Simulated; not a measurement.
**GaH₄+ (singlet): correlated methods under varied settings at distance Ga1–H2 = 1.527 Å**

Aim: run GaH₄+ (singlet) at one geometry under a spread of methods and options, and see what each costs and gives.

Computed with an electronic-structure code, Gaussian basis. Level: the settings change from run to run.

35 further runs of the same task are left out: 22 for a known fault of the program, 10 that didn't finish, 3 set aside as unsound or not needed.

**1. The geometry**

The geometry derives from a PBE0/def2-TZVP stationary point (not a proven minimum). One bond is set to the value named and the two fragments are kept rigid. No spin-orbit coupling is included. The filled d shell of Ga may be among the frozen orbitals whatever the setting's name suggests; the logs give the count.

5 atoms, charge 1, spin multiplicity 1.

Atoms are counted from 1 here; the program's logs count them from 0.

Bond lengths: Ga1–H2 1.527 Å, Ga1–H4 1.527 Å, H3–H5 0.765 Å. Angles: H2–Ga1–H4 169.3°.

**2. HF/cc-pVDZ**

File in.yaml:

```yaml
crystal:
  periodic: [false, false, false]
  atoms:
    - {symbol: Ga, position_ang: [0.000000, 0.000000, -0.055194]}
    - {symbol: H, position_ang: [0.000000, 1.520673, -0.197915]}
    - {symbol: H, position_ang: [0.000000, 0.382522, 2.106890]}
    - {symbol: H, position_ang: [0.000000, -1.520673, -0.197915]}
    - {symbol: H, position_ang: [0.000000, -0.382522, 2.106890]}
basis:
  gaussian: {orbitals: cc-pVDZ}
total_charge: 1
magnetization: {spin_polarized: true, initial_magnetization: 0}
hamiltonian: {xc: hf}
output: {forces: true, orbitals: {seedname: orbitals}}
```

Run with:

```sh
$ dft run in.yaml --threads 1 --pin off --events-out ev --progress --plain --max-ram 2393MiB
```

Log:

```text
Functional definition: HF
  name "HF"
  cite "Fock, Z. Phys. 61, 126 (1930) doi:10.1007/BF01340294"
  parent pbe
  exchange = exact_x
  correlation = 0
492 factors; integrals over basis functions are off by at most 1.5e-3 eV
mean field evaluation 1: about -52387.5050 eV, gradient 5.8e0 eV
mean field evaluation 2: about -52387.5070 eV, gradient 5.8e0 eV
mean field evaluation 4: about -52387.9131 eV, gradient 1.5e-1 eV
mean field evaluation 8: about -52387.9127 eV, gradient 7.7e-6 eV
mean field -52387.91268048 eV, -1925.2202812052 hartree, gradient 7.7e-6 eV, S^2 0.000000; 0 other end points of the search recorded, 0 dependent functions left out
the calculation of the forces begins
reference -52387.91268048 eV, -1925.2202812052 hartree; 17, 17 occupied and 30, 30 virtual orbitals, 492 factors
Total energy: -52387.91268048 eV, -1925.2202812052 hartree
Atom 0 at     0.000000     0.000000    -0.055194 Å, force    -0.000000     0.000000    -0.146864 eV/Å
Atom 1 at     0.000000     1.520673    -0.197915 Å, force    -0.000000    -0.023435    -0.039744 eV/Å
Atom 2 at     0.000000     0.382522     2.106890 Å, force     0.000000    -0.277870     0.113176 eV/Å
Atom 3 at     0.000000    -1.520673    -0.197915 Å, force    -0.000000     0.023435    -0.039744 eV/Å
Atom 4 at     0.000000    -0.382522     2.106890 Å, force    -0.000000     0.277870     0.113176 eV/Å
Dipole moment:    -0.000000     0.000000     0.211473 e Å
```

Wall time 0.66 s (1 thread of Arm Neoverse V1, shared host).

From the report: ⟨S²⟩ of the determinant 0.000 (pure singlet: 0.00).

**3. BCCD(T) on RHF/cc-pVDZ**

Edit in.yaml of step 2 so:

```diff
@@ -11,4 +11,3 @@
 total_charge: 1
-magnetization: {spin_polarized: true, initial_magnetization: 0}
-hamiltonian: {xc: hf}
-output: {forces: true, orbitals: {seedname: orbitals}}
+magnetization: {spin_polarized: false}
+correlation: {method: bccd_t, electrons: valence}
```

Launched as before.

Log, shortened:

```text
Functional definition: HF
  name "HF"
  cite "Fock, Z. Phys. 61, 126 (1930) doi:10.1007/BF01340294"
  parent pbe
[...]
492 factors; integrals over basis functions are off by at most 1.5e-3 eV
[...]
mean field -52387.91268048 eV, -1925.2202812052 hartree, gradient 7.9e-6 eV, S^2 0.000000; 0 other end points of the search recorded, 0 dependent functions left out
9 core orbitals not correlated: weight in the atoms' cores, before any rotation towards them, 1.000 or more for the frozen orbitals, at most 0.000 for the correlated occupied ones
reference -52387.91268048 eV, -1925.2202812052 hartree; 8, 8 occupied and 30, 30 virtual orbitals, 492 factors
second order -2.63008097 eV of doubles, -0.00000000 eV of singles
cycle   1  -3.09940687 eV  change   -4.7e-1 eV  update   5.5e-2
[...]
cycle   8  -3.31598835 eV  change   -1.4e-5 eV  update   6.9e-6
perturbative correction -0.06647917 eV, -0.0024430643 hartree
Total energy: -52391.29514800 eV, -1925.3445845936 hartree
```

Wall time 0.78 s (1 thread of Arm Neoverse V1, shared host).

From the report: correlation -3.3825 eV; largest double amplitude 0.08.

**4. HF/STO-3G**

Edit in.yaml of step 3 so:

```diff
@@ -9,5 +9,7 @@
 basis:
-  gaussian: {orbitals: cc-pVDZ}
+  gaussian: {orbitals: STO-3G}
 total_charge: 1
-magnetization: {spin_polarized: false}
-correlation: {method: bccd_t, electrons: valence}
+magnetization: {spin_polarized: true, initial_magnetization: 0}
+hamiltonian: {xc: hf}
+scf: {lower_state_search: light}
+output: {forces: true, orbitals: {seedname: orbitals}}
```

Same command.

Log, shortened:

```text
Functional definition: HF
  name "HF"
  cite "Fock, Z. Phys. 61, 126 (1930) doi:10.1007/BF01340294"
  parent pbe
[...]
225 factors; integrals over basis functions are off by at most 8.2e-5 eV
[...]
mean field -51781.84236571 eV, -1902.9476079465 hartree, gradient 5.6e-6 eV, S^2 1.021038; 10 other end points of the search recorded, 0 dependent functions left out
[...]
reference -51781.84236571 eV, -1902.9476079465 hartree; 17, 17 occupied and 5, 5 virtual orbitals, 225 factors
Total energy: -51781.84236571 eV, -1902.9476079465 hartree
Atom 0 at     0.000000     0.000000    -0.055194 Å, force     0.000000    -0.000000     0.021761 eV/Å
Atom 1 at     0.000000     1.520673    -0.197915 Å, force     0.000000     0.212477    -0.115564 eV/Å
Atom 2 at     0.000000     0.382522     2.106890 Å, force    -0.000000    -0.698040     0.104683 eV/Å
Atom 3 at     0.000000    -1.520673    -0.197915 Å, force    -0.000000    -0.212477    -0.115564 eV/Å
Atom 4 at     0.000000    -0.382522     2.106890 Å, force    -0.000000     0.698040     0.104684 eV/Å
Dipole moment:     0.000000     0.000000     0.231762 e Å
```

Run time: 0.81 s. Hardware: 1 thread of Arm Neoverse V1, shared host.

From the report: ⟨S²⟩ of the determinant 1.021 (pure singlet: 0.00). The determinant is far from a pure spin state, so its energy mixes those of several spin states (harmless only where they are near-degenerate, as at dissociation).

**5. BCCD(T) on RHF/cc-pVDZ**

Edit in.yaml of step 4 so:

```diff
@@ -9,7 +9,7 @@
 basis:
-  gaussian: {orbitals: STO-3G}
+  gaussian: {orbitals: cc-pVDZ}
 total_charge: 1
-magnetization: {spin_polarized: true, initial_magnetization: 0}
-hamiltonian: {xc: hf}
-scf: {lower_state_search: light}
-output: {forces: true, orbitals: {seedname: orbitals}}
+magnetization: {spin_polarized: false}
+correlation: {method: bccd_t, electrons: outside_noble_gas}
+accuracy: high
+output: {forces: true}
```

Launched as before.

Log, shortened:

```text
Functional definition: HF
  name "HF"
  cite "Fock, Z. Phys. 61, 126 (1930) doi:10.1007/BF01340294"
  parent pbe
[...]
1019 factors; integrals over basis functions are off by at most 4.4e-9 eV
[...]
mean field -52387.91278279 eV, -1925.2202849649 hartree, gradient 1.1e-8 eV, S^2 0.000000; 0 other end points of the search recorded, 0 dependent functions left out
14 core orbitals not correlated: weight in the atoms' cores, before any rotation towards them, 0.997 or more for the frozen orbitals, at most 0.001 for the correlated occupied ones
reference -52387.91278279 eV, -1925.2202849649 hartree; 3, 3 occupied and 30, 30 virtual orbitals, 1019 factors
second order -2.12446395 eV of doubles, -0.00000000 eV of singles
cycle   1  -2.60163244 eV  change   -4.8e-1 eV  update   5.0e-2
[...]
cycle  18  -2.79487843 eV  change   9.7e-11 eV  update  5.3e-10
perturbative correction -0.02463809 eV, -0.0009054331 hartree
[...]
Total energy: -52390.73229931 eV, -1925.3239002859 hartree
Atom 0 at     0.000000     0.000000    -0.055194 Å, force     0.000000     0.000000    -0.044954 eV/Å
Atom 1 at     0.000000     1.520673    -0.197915 Å, force    -0.000000     0.238445    -0.051591 eV/Å
Atom 2 at     0.000000     0.382522     2.106890 Å, force    -0.000000     0.242535     0.074068 eV/Å
Atom 3 at     0.000000    -1.520673    -0.197915 Å, force    -0.000000    -0.238445    -0.051591 eV/Å
Atom 4 at     0.000000    -0.382522     2.106890 Å, force    -0.000000    -0.242535     0.074068 eV/Å
Dipole moment:    -0.000000    -0.000000     0.210260 e Å
```

It took 3.5 s on 1 thread of Arm Neoverse V1, shared host.

From the report: correlation -2.8195 eV; largest double amplitude 0.08.

**6. BCCD on UHF/cc-pVDZ**

Edit in.yaml of step 5 so:

```diff
@@ -11,5 +11,4 @@
 total_charge: 1
-magnetization: {spin_polarized: false}
-correlation: {method: bccd_t, electrons: outside_noble_gas}
+magnetization: {spin_polarized: true, initial_magnetization: 0}
+correlation: {method: bccd, electrons: outside_noble_gas}
 accuracy: high
-output: {forces: true}
```

Launched as before.

Log, shortened:

```text
Functional definition: HF
  name "HF"
  cite "Fock, Z. Phys. 61, 126 (1930) doi:10.1007/BF01340294"
  parent pbe
[...]
1019 factors; integrals over basis functions are off by at most 4.4e-9 eV
[...]
mean field -52387.91278279 eV, -1925.2202849649 hartree, gradient 3.6e-8 eV, S^2 0.000000; 0 other end points of the search recorded, 0 dependent functions left out
14 core orbitals not correlated: weight in the atoms' cores, before any rotation towards them, 0.997 or more for the frozen orbitals, at most 0.001 for the correlated occupied ones
reference -52387.91278279 eV, -1925.2202849649 hartree; 3, 3 occupied and 30, 30 virtual orbitals, 1019 factors
second order -2.12446395 eV of doubles, -0.00000000 eV of singles
cycle   1  -2.60163242 eV  change   -4.8e-1 eV  update   5.0e-2
[...]
cycle  19  -2.79487843 eV  change  -3.6e-10 eV  update  1.1e-10
Total energy: -52390.70766122 eV, -1925.3229948528 hartree
```

Run time: 2.2 s. Hardware: 1 thread of Arm Neoverse V1, shared host.

From the report: ⟨S²⟩ of the determinant 0.000 (pure singlet: 0.00); correlation -2.7949 eV; largest double amplitude 0.08.

**7. CCSD on RHF/cc-pVDZ**

Edit in.yaml of step 6 so:

```diff
@@ -11,4 +11,3 @@
 total_charge: 1
-magnetization: {spin_polarized: true, initial_magnetization: 0}
-correlation: {method: bccd, electrons: outside_noble_gas}
-accuracy: high
+magnetization: {spin_polarized: false}
+correlation: {method: ccsd, electrons: all}
```

The command is unchanged.

Log, shortened:

```text
Functional definition: HF
  name "HF"
  cite "Fock, Z. Phys. 61, 126 (1930) doi:10.1007/BF01340294"
  parent pbe
[...]
492 factors; integrals over basis functions are off by at most 1.5e-3 eV
[...]
mean field -52387.91268048 eV, -1925.2202812052 hartree, gradient 7.9e-6 eV, S^2 0.000000; 0 other end points of the search recorded, 0 dependent functions left out
reference -52387.91268048 eV, -1925.2202812052 hartree; 17, 17 occupied and 30, 30 virtual orbitals, 492 factors
second order -2.85459191 eV of doubles, -0.00000000 eV of singles
cycle   1  -3.29081084 eV  change   -4.4e-1 eV  update   5.8e-2
[...]
cycle   7  -3.52740002 eV  change    1.0e-6 eV  update   3.3e-5
Total energy: -52391.44008051 eV, -1925.3499107651 hartree
```

It took 0.78 s on 1 thread of Arm Neoverse V1, shared host.

From the report: correlation -3.5274 eV; T1 0.005; largest double amplitude 0.08.

**8. CISD/6-31G**

Edit in.yaml of step 7 so:

```diff
@@ -9,5 +9,4 @@
 basis:
-  gaussian: {orbitals: cc-pVDZ}
+  gaussian: {orbitals: 6-31G, fitting: {mean_field: def2-universal-jkfit}}
 total_charge: 1
-magnetization: {spin_polarized: false}
-correlation: {method: ccsd, electrons: all}
+correlation: {active_space: {ras: {orbitals: [8, 0, 20], electrons: 16, max_holes: 2, max_particles: 2}, fixed_orbitals: true}}
```

Same command.

Log:

```text
Functional definition: HF
  name "HF"
  cite "Fock, Z. Phys. 61, 126 (1930) doi:10.1007/BF01340294"
  parent pbe
  exchange = exact_x
  correlation = 0
338 factors; integrals over basis functions are off by at most 7.2e-2 eV
mean field evaluation 1: about -52379.1279 eV, gradient 7.9e0 eV
mean field evaluation 2: about -52379.4429 eV, gradient 2.2e0 eV
mean field evaluation 4: about -52379.4674 eV, gradient 9.9e-2 eV
mean field -52379.46740773 eV, -1924.9099231559 hartree, gradient 1.5e-6 eV, S^2 0.000000; 0 other end points of the search recorded, 0 dependent functions left out
reference -52379.46740773 eV, -1924.9099231559 hartree; 17, 17 occupied and 20, 20 virtual orbitals, 338 factors
state -52385.19640049 eV, -1925.1204597566 hartree
Total energy: -52385.19640049 eV, -1925.1204597566 hartree
```

Run time: 0.96 s. Hardware: 1 thread of Arm Neoverse V1, shared host.

From the report: 9,913 determinants.

**9. CCSDT(Q)/B on UHF/def2-mTZVP**

Edit in.yaml of step 8 so:

```diff
@@ -9,4 +9,5 @@
 basis:
-  gaussian: {orbitals: 6-31G, fitting: {mean_field: def2-universal-jkfit}}
+  gaussian: {orbitals: def2-mTZVP}
 total_charge: 1
-correlation: {active_space: {ras: {orbitals: [8, 0, 20], electrons: 16, max_holes: 2, max_particles: 2}, fixed_orbitals: true}}
+magnetization: {spin_polarized: true, initial_magnetization: 0}
+correlation: {method: ccsdt_q_b, electrons: outside_noble_gas}
```

Launched as before.

Log, shortened:

```text
Functional definition: HF
  name "HF"
  cite "Fock, Z. Phys. 61, 126 (1930) doi:10.1007/BF01340294"
  parent pbe
[...]
806 factors; integrals over basis functions are off by at most 2.3e-7 eV
[...]
mean field -52388.58707948 eV, -1925.2450649112 hartree, gradient 5.1e-7 eV, S^2 0.000000; 0 other end points of the search recorded, 0 dependent functions left out
14 core orbitals not correlated: weight in the atoms' cores, before any rotation towards them, 0.997 or more for the frozen orbitals, at most 0.002 for the correlated occupied ones
reference -52388.58707948 eV, -1925.2450649112 hartree; 3, 3 occupied and 31, 31 virtual orbitals, 806 factors
second order -1.64266156 eV of doubles, -0.00000000 eV of singles
cycle   1  -2.03582875 eV  change   -3.9e-1 eV  update   5.3e-2
[...]
cycle  11  -2.26602619 eV  change   -1.3e-7 eV  update   5.4e-7
perturbative correction -0.00066346 eV, -0.0000243817 hartree
Total energy: -52390.85376913 eV, -1925.3283642195 hartree
```

Wall time 4.8 s (1 thread of Arm Neoverse V1, shared host).

From the report: ⟨S²⟩ of the determinant 0.000 (pure singlet: 0.00); correlation -2.2667 eV; T1 0.012; largest double amplitude 0.09.

**10. MRCISD+Q(relaxed)(6,7)/6-31G***

Edit in.yaml of step 9 so:

```diff
@@ -9,5 +9,5 @@
 basis:
-  gaussian: {orbitals: def2-mTZVP}
+  gaussian: {orbitals: "6-31G*"}
 total_charge: 1
-magnetization: {spin_polarized: true, initial_magnetization: 0}
-correlation: {method: ccsdt_q_b, electrons: outside_noble_gas}
+correlation: {method: fic_mrcisd_q_relaxed, electrons: outside_noble_gas, active_space: {window: {electrons: 6, orbitals: 7}}}
+scf: {lower_state_search: full}
```

The command is unchanged.

Log, shortened:

```text
Functional definition: HF
  name "HF"
  cite "Fock, Z. Phys. 61, 126 (1930) doi:10.1007/BF01340294"
  parent pbe
[...]
439 factors; integrals over basis functions are off by at most 1.1e-3 eV
[...]
mean field -52380.84313250 eV, -1924.9604801086 hartree, gradient 1.9e-6 eV, S^2 0.000000; 0 other end points of the search recorded, 0 dependent functions left out
reference -52380.84313250 eV, -1924.9604801086 hartree; 17, 17 occupied and 26, 26 virtual orbitals, 439 factors
state -52382.36933742 eV, -1925.0165671051 hartree
contracted CI cycle   1: correlation 0.00000000 eV, 0.0000000000 hartree, residual 5.37e0 eV
contracted CI cycle   2: correlation -0.62406750 eV, -0.0229340577 hartree, residual 1.58e0 eV
contracted CI cycle   3: correlation -0.66579864 eV, -0.0244676486 hartree, residual 6.08e-1 eV
contracted CI cycle   4: correlation -0.67266095 eV, -0.0247198339 hartree, residual 2.65e-1 eV
contracted CI cycle   5: correlation -0.67393833 eV, -0.0247667767 hartree, residual 1.31e-1 eV
contracted CI cycle   6: correlation -0.67423171 eV, -0.0247775583 hartree, residual 5.36e-2 eV
contracted CI cycle   7: correlation -0.67428551 eV, -0.0247795355 hartree, residual 2.35e-2 eV
contracted CI cycle   8: correlation -0.67429476 eV, -0.0247798752 hartree, residual 1.03e-2 eV
contracted CI cycle   9: correlation -0.67429668 eV, -0.0247799461 hartree, residual 4.55e-3 eV
contracted CI cycle  10: correlation -0.67429700 eV, -0.0247799577 hartree, residual 1.60e-3 eV
contracted CI cycle  11: correlation -0.67429705 eV, -0.0247799594 hartree, residual 6.40e-4 eV
state -52382.36933742 eV, -1925.0165671051 hartree; corrected -52383.05595989 eV, -1925.0418000155 hartree
Total energy: -52383.05595989 eV, -1925.0418000155 hartree
```

Wall time 4.4 s (1 thread of Arm Neoverse V1, shared host).

From the report: 617 determinants; active occupations 1.98, 1.97, 1.96, 0.04, 0.02, 0.01, 0.01.

**11. All runs side by side**

Where basis and cores are those of an earlier FCI/cc-pVDZ run (-52390.7410 eV), and the state is the same kind, the miss against it is given.

```tsv
level	correlated	functions	energy (eV)	from FCI (meV)	time
HF/cc-pVDZ		47	-52387.9127	2828.4	0.66 s
BCCD(T) on RHF/cc-pVDZ	valence	47	-52391.2951		0.78 s
HF/STO-3G		22	-51781.8424		0.81 s
BCCD(T) on RHF/cc-pVDZ	outside noble gas	47	-52390.7323	8.7	3.5 s
BCCD on UHF/cc-pVDZ	outside noble gas	47	-52390.7077	33.4	2.2 s
CCSD on RHF/cc-pVDZ	all	47	-52391.4401		0.78 s
CISD/6-31G	valence	37	-52385.1964		0.96 s
CCSDT(Q)/B on UHF/def2-mTZVP	outside noble gas	48	-52390.8538		4.8 s
MRCISD+Q(relaxed)(6,7)/6-31G*	outside noble gas	43	-52383.0560		4.4 s
```

**12. Results**

| quantity | value |
| --- | --- |
| runs | 9 |
| quickest | HF/cc-pVDZ, 0.66 s |
| slowest | CCSDT(Q)/B on UHF/def2-mTZVP, 4.8 s |

What this shows: Total energies in different bases, with other cores or another treatment of relativity can't be set against each other. CCSDT(Q)/B on UHF/def2-mTZVP took 7 times as long as HF/cc-pVDZ; the jobs differ in more than the method. Among the correlated runs with a miss given, it spans +9 to +33 meV. Hartree-Fock, CASSCF and CASCI lack dynamic correlation by design.
